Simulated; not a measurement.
# BaZrO3: the cost of one run

Computed with an electronic-structure code (DFT LDA, scalar-relativistic, plane waves, PAW, unless a step's input says otherwise).

The COD entry's cell or inner coordinates are ideal or old and differ from later refinements, so a difference from it is no clean test against experiment.

### 1 The structure to begin with

Symmetry: Pm-3m, No. 221, cubic system. Conventional cell: a = 4.181 Å, b = 4.181 Å, c = 4.181 Å, α = 90.00°, β = 90.00°, γ = 90.00°. Ba (site symmetry m-3m) has 12 O at 2.96 Å as nearest neighbours. Zr (site symmetry m-3m) is surrounded by 6 O at 2.09 Å. O (site symmetry 4/mmm) has 2 Zr at 2.09 Å and 4 Ba at 2.96 Å as nearest neighbours.

Coordinates:

```
Ba Zr O
1.0
     4.18150    0.00000    0.00000
     0.00000    4.18150    0.00000
     0.00000    0.00000    4.18150
Ba Zr O
1 1 3
Direct
  0.50000 0.50000 0.50000
  0.00000 0.00000 0.00000
  0.50000 0.00000 0.00000
  0.00000 0.50000 0.00000
  0.00000 0.00000 0.50000
```

No relaxation comes first: the listed cell is the starting point.

### 2 The reference cell

The reference gives a free energy of -11532.3682 eV, pressure -4.08 GPa, largest force 0.000 eV/Å and gap on the mesh 3.15 eV. It was computed beforehand with the settings of the runs below.

### 3 Next: an energy map of one atom

Atom 1 (Ba) is moved by p along (0.000, 1.000, 0.000) and q along (0.000, 0.000, 1.000) (Å), all else fixed; its images in the other cells move with it. Points alike by symmetry are run once.

### 4 At p = -0.200, q = -0.200

The input, input.yaml:

```yaml
crystal:
  lattice:
    - [4.1815, 0.0, 0.0]
    - [0.0, 4.1815, 0.0]
    - [0.0, 0.0, 4.1815]
  atoms:
    - { symbol: Ba, position: [0.5, 0.4521702738, 0.4521702738] }
    - { symbol: Zr, position: [0.0, 0.0, 0.0] }
    - { symbol: O, position: [0.5, 0.0, 0.0] }
    - { symbol: O, position: [0.0, 0.5, 0.0] }
    - { symbol: O, position: [0.0, 0.0, 0.5] }
basis:
  ecutwfc: 420
kpoints:
  mp_grid: { grid: [6, 6, 6] }
hamiltonian:
  xc: lda
scf:
  occupations: { method: gaussian, width: 0.05 }
output:
  forces: true
  stress: true
  eigenvalues: true
```

Q: Estimate wall time and peak memory on 1 thread of an x86-64 CPU, shared host.

About 11 s, with a peak of 0.42 GiB.
